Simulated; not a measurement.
# InW4: one candidate of a structure search, part 3 of 3

Where does this trial cell of InW4 go when cell and atoms are let free?

DFT PBE, scalar-relativistic, plane waves, PAW.

### Step 5. Changing settings: ecutwfc 22.0 Ry, hubbard.sites [{species: W, l: d, u_eff: 1.0}], hubbard.double_counting fll

File input.yaml:

```yaml
crystal:
  lattice:
    - [-2.9717427909, 2.9717427909, 2.9717427909]
    - [2.9717427909, -2.9717427909, 2.9717427909]
    - [2.9717427909, 2.9717427909, -2.9717427909]
  atoms:
    - { symbol: In, position: [0.0, 0.0, 0.0] }
    - { symbol: W, position: [0.0, 0.0, 0.5] }
    - { symbol: W, position: [0.0, 0.5, 0.0] }
    - { symbol: W, position: [0.5, 0.0, 0.0] }
    - { symbol: W, position: [0.5, 0.5, 0.5] }
basis:
  ecutwfc: "22.0 Ry"
kpoints:
  mp_grid: { grid: [10, 10, 10] }
hamiltonian:
  xc: pbe
  hubbard: { sites: [{ species: W, l: d, u_eff: 1.0 }], double_counting: fll }
scf:
  occupations: { method: gaussian, width: 0.1 }
output:
  forces: true
  eigenvalues: true
  stress: true
```

On the command line:

```console
dft run input.yaml --threads 1 --pin off --max-ram 2560MiB --backend cpu --events-out ev --progress --plain --runs-dir out
```

Standard output:

```text
Warning: basis.ecutwfc = 299.325248705868 eV is below the records' recommended 420 eV, and the density's cutoff is lower with it unless basis.ecutrho_ratio is high enough to keep the records' density cutoff: compare with a run at a higher cutoff
Warning: RAYON_NUM_THREADS=1 ignored (pool sized by the plan → 1); use --threads N
In: projections on atomic orbitals take those of the free atom [Kr] 4d10 5s2 5p1, of charge +0.00 (hamiltonian.pseudopotentials.projection_atoms); the dataset's partial waves leave at most 3.8e-6 of an orbital's norm unspanned inside its sphere
W: projections on atomic orbitals take those of the free atom [Kr 4d10 4f14] 5s2 5p6 5d4 6s2, of charge +0.00 (hamiltonian.pseudopotentials.projection_atoms); the dataset's partial waves leave at most 6.5e-5 of an orbital's norm unspanned inside its sphere
Engine: dft, x86_64-unknown-linux-gnu
Pseudopotentials: kind: paw
Pseudopotential: In, paw, valence charge 13, recommended cutoff 420 eV (normal), In.paw
Pseudopotential: W, paw, valence charge 14, recommended cutoff 420 eV (normal), W.paw
Functional definition: PBE
  parameter kappa = 0.804
  parameter beta = 0.06672455060314922
  exchange = pbe_x(kappa = kappa, mu = beta*pi^2/3)
  correlation = pbe_c(beta = beta)
Crystal: 5 atoms, lattice volume = 104.977 Å³
Basis set: ecut = 299.325248705868 eV, 1253 PW (Γ), exchange–correlation on 60×60×60 points (8 copies of the dense FFT grid, shifted against one another)
Bands: 42, of which v1, the nominal top of the filled ones, is band 35 counted from 1 (34 counted from 0)
Symmetry: 48 space group operations
Space group: Im-3m (ITA 229), of the structure as read, at distance tolerance 4.7e-5 Å
k-points: 47 of 1000
Non-local potential: In, projectors of the file, l = 0: 2, l = 1: 2, l = 2: 2, l = 3: 2
Non-local potential: W, projectors of the file, l = 0: 3, l = 1: 2, l = 2: 2, l = 3: 1
PAW form: soft (Blöchl's): semilocal exchange-correlation on the pseudo side does not see the compensation charge
PAW one-centre angular grid: In, 590 points (default); XC on 64 Gauss nodes
PAW one-centre angular grid: W, 590 points (default); XC on 64 Gauss nodes
Initial density: superposition of atomic densities (chi_scale 0.1, normalization cell, long waves kept (reshape's long-wave potential 0.00 eV rms))
Initial wavefunctions: pseudopotential atomic-orbital guess
Functional: x = pbe(κ = 0.804, μ = 0.2195149727645171), c = pbe(β = 0.06672455060314922)
SCF iter   1: F=—  HF=-47121.498577 eV  |F-HF|=—  |Δ(HF+E_count)|=         —  Δρ=6.24e-2  dr2=5.58e0  ethr=3.10e-3  ⟨swp⟩=5.5  Hψ=7531  notcnv=0
preconditioner: auto → Kerker (q_TF=auto, 2.544 Å⁻¹)  [metal: Δε(μ)=0.022 eV  Ē_g=7.976 eV  σ=0.100 eV  W_gap=0.12  n_scr=18 (ndim 8)  ℏωp=22.0 eV  f_vac=0.000  D(μ)=4.97/eV (n_scr^D=42)]
SCF iter   2: F=—  HF=-47120.615641 eV  |F-HF|=—  |Δ(HF+E_count)|=   8.83e-1  Δρ=3.55e-2  dr2=1.79e0  ethr=3.10e-3  ⟨swp⟩=2.0  Hψ=3234  notcnv=0  defer=77
SCF iter   3: F=—  HF=-47120.290396 eV  |F-HF|=—  |Δ(HF+E_count)|=   3.25e-1  Δρ=6.04e-3  dr2=6.16e-2  ethr=2.59e-3  ⟨swp⟩=2.3  Hψ=2889  notcnv=0  defer=77
SCF iter   4: F=—  HF=-47120.279241 eV  |F-HF|=—  |Δ(HF+E_count)|=   1.12e-2  Δρ=1.54e-3  dr2=4.18e-3  ethr=8.92e-5  ⟨swp⟩=2.1  Hψ=2932  notcnv=0  defer=73
SCF iter   5: F=—  HF=-47120.278261 eV  |F-HF|=—  |Δ(HF+E_count)|=   9.80e-4  Δρ=4.86e-4  dr2=4.06e-4  ethr=6.06e-6  ⟨swp⟩=2.0  Hψ=2463  notcnv=0  defer=73
SCF iter   6: F=—  HF=-47120.278219 eV  |F-HF|=—  |Δ(HF+E_count)|=   4.20e-5  Δρ=1.62e-4  dr2=3.34e-5  ethr=5.88e-7  ⟨swp⟩=2.0  Hψ=2647  notcnv=0  defer=73
SCF iter   7: F=—  HF=-47120.278226 eV  |F-HF|=—  |Δ(HF+E_count)|=   6.57e-6  Δρ=3.02e-5  dr2=6.75e-7  ethr=4.83e-8  ⟨swp⟩=2.0  Hψ=2463  notcnv=0  defer=73
SCF iter   8: F=-47120.278226 eV  HF=-47120.278226 eV  |F-HF|=2.98e-8  |Δ(HF+E_count)|=   6.64e-7  Δρ=7.72e-6  dr2=5.86e-8  ethr=1.45e-10  ⟨swp⟩=10.4  Hψ=8031  notcnv=0
SCF 1 converged in 8 iterations: F = -47120.278226 eV  dr2 = 5.86e-8
SCF converged after 8 iterations
Free energy (F): -47120.278226 eV
Harris-Foulkes:  -47120.278226 eV  (|F-HF|=2.98e-8)
Internal energy: -47120.250460 eV  (E = F + TS)
E sigma→0 (E₀):  -47120.264343 eV
Entropy (-TS):   -0.027766 eV (-5.553 meV/atom)
Fermi energy:    15.430534 eV
--- Per-component energies (eV) ---
  E_band       = -673.974628
  E_kinetic    = 2032.209053
  E_local      = -4786.772204  (includes V_loc(G=0)·N_el)
  E_nonlocal   = 372.375256
  E_hartree    = 1776.465936
  E_xc         = -1275.268186
  E_vxc        = -1044.273648  (∫ρ·V_xc dr)
  E_hubbard    = 4.686996  (on-site DFT+U / exact-exchange correction)
  E_vhub       = -0.583583  (the Hubbard potential's part of the band-sum identity)
  E_paw        = -38402.405680  (= ΣΔE_a)
  E_vpaw       = -799.866435  (= ΣTr[D̂ρ^β])
  E_aug_tail   = -0.000789  (compensation charges beyond the density's cutoff)
  E_ewald      = -6841.540841
  E_smearing   = -0.027766  (= −TS)
  E_closure    = 0.000000  (closes the sum)
  Σ components = -47120.278226   (vs F -47120.278226, Δ=0.00e0)
--- Forces (eV/Å), atoms counted from 1 ---
  atom   1  In     0.00000000     0.00000000    -0.00000000
  atom   2  W      0.00000000    -0.00000000    -0.00000000
  atom   3  W      0.00000000    -0.00000000     0.00000000
  atom   4  W      0.00000000    -0.00000000    -0.00000000
  atom   5  W      0.00000000     0.00000000     0.00000000
  max |Σ_I F_I| component: 6.75e-29 eV/Å
--- Stress (GPa, compression-positive) ---
        0.689984      -0.000000      -0.000000
        0.000000       0.689984       0.000000
       -0.000000      -0.000000       0.689984
  P = ⅓ Tr σ = 0.6900 GPa (6.900 kbar)
--- Band table (eV; the first three rows and the last of 47) ---
  k-point 0: bands = ["-58.8169", "-58.7779", "-58.7779", "-58.7779", "-23.2358", "-23.2358", "-23.2358", "-23.1423", "-23.1423", "-23.1423", "-22.8196", "-22.8144", "-22.8144", "-22.8144", "-22.7218", "-22.7218", "0.3195", "0.3195", "0.3195", "0.6449", "0.6449", "5.6895", "10.5112", "12.1539", "12.1539", "12.4243", "12.4243", "12.9469", "12.9469", "12.9469", "15.4757", "15.4757", "15.4757", "16.4219", "16.4219", "16.4219", "16.5261", "16.5261", "16.5261", "18.1727", "18.1727", "18.1727"]
  k-point 1: bands = ["-58.8160", "-58.7787", "-58.7778", "-58.7777", "-23.2327", "-23.2312", "-23.2252", "-23.1375", "-23.1373", "-23.1316", "-22.8268", "-22.8254", "-22.8236", "-22.8126", "-22.7308", "-22.7246", "0.3234", "0.3330", "0.3462", "0.6494", "0.6496", "5.7963", "10.5850", "12.1722", "12.1985", "12.4644", "12.4923", "12.8026", "12.9121", "13.0127", "14.9880", "15.0401", "15.2948", "16.2982", "16.4871", "16.5258", "16.5517", "16.6393", "16.9088", "18.0068", "18.0383", "18.0743"]
  k-point 2: bands = ["-58.8130", "-58.7814", "-58.7775", "-58.7774", "-23.2276", "-23.2221", "-23.1952", "-23.1247", "-23.1227", "-23.1016", "-22.8539", "-22.8518", "-22.8497", "-22.8076", "-22.7608", "-22.7358", "0.3294", "0.3659", "0.4128", "0.6617", "0.6625", "6.1088", "10.7659", "12.0917", "12.2190", "12.5679", "12.6510", "12.7024", "12.7129", "13.2041", "14.4039", "14.5389", "14.9376", "15.9129", "16.2685", "16.4063", "16.4723", "16.6164", "17.1943", "17.4319", "17.5909", "17.8160"]
  k-point 46: bands = ["-58.7979", "-58.7979", "-58.7979", "-58.7564", "-23.3401", "-23.1904", "-23.1904", "-23.1576", "-23.1576", "-23.1576", "-22.8180", "-22.8180", "-22.8180", "-22.7546", "-22.7546", "-22.7546", "0.6129", "0.6129", "0.6129", "0.7308", "0.7308", "9.6276", "9.6645", "9.6645", "9.6645", "12.6427", "12.6427", "12.6427", "12.7217", "12.7217", "12.7217", "14.7312", "14.7312", "15.3384", "15.3384", "15.3384", "16.0860", "16.0860", "16.0860", "17.4937", "18.5291", "18.5291"]
Occupation matrices written to <dir>
```

Wall time 11 s (1 thread of Intel Xeon at 2.70GHz, shared host); peak memory 0.5 GiB.

| run | ending | energy change | pressure (GPa) | gap (eV) | force (eV/Å) | cycles | time |
| --- | --- | --- | --- | --- | --- | --- | --- |
| step 4 | converged | 0 | 0.0 | 0.00 | 0.00 | - | 48 s |
| variant | converged | +1.00 eV/atom (U changed: no physical gain or loss) | 0.7 | 0.00 | 0.00 | 8 | 11 s |

Changing the cutoff and Hubbard U moves the energy by +1.00 eV/atom, and the pressure goes from 0.0 to 0.7 GPa. The U term adds an energy of its own, so the shift says nothing about which run is better. The log warns that the cutoff is under what these potentials recommend, so the shift holds truncation error.

### Step 6. Outcome

The summary covers parts 1 to 3. Changes of volume or cell count from the first structure of part 1.

| quantity | value |
| --- | --- |
| symmetry at the end (tolerance 0.05 Å) | space group Im-3m (No. 229) |
| conventional cell | a = 5.943 Å, b = 5.943 Å, c = 5.943 Å, α = 90.00°, β = 90.00°, γ = 90.00° |
| volume | 21.00 Å³/atom |
| energy over the elements | +2.38 eV/atom |
| gap on the mesh | none (metal) |

The space group Im-3m (No. 229) is kept, and the volume per atom grows by 13.2 % from the first guess. With a positive formation energy it can't be a ground state. No finished test with a distortion of lower symmetry is shown, so the end may be a saddle point. The runs treat W without spin-orbit coupling.
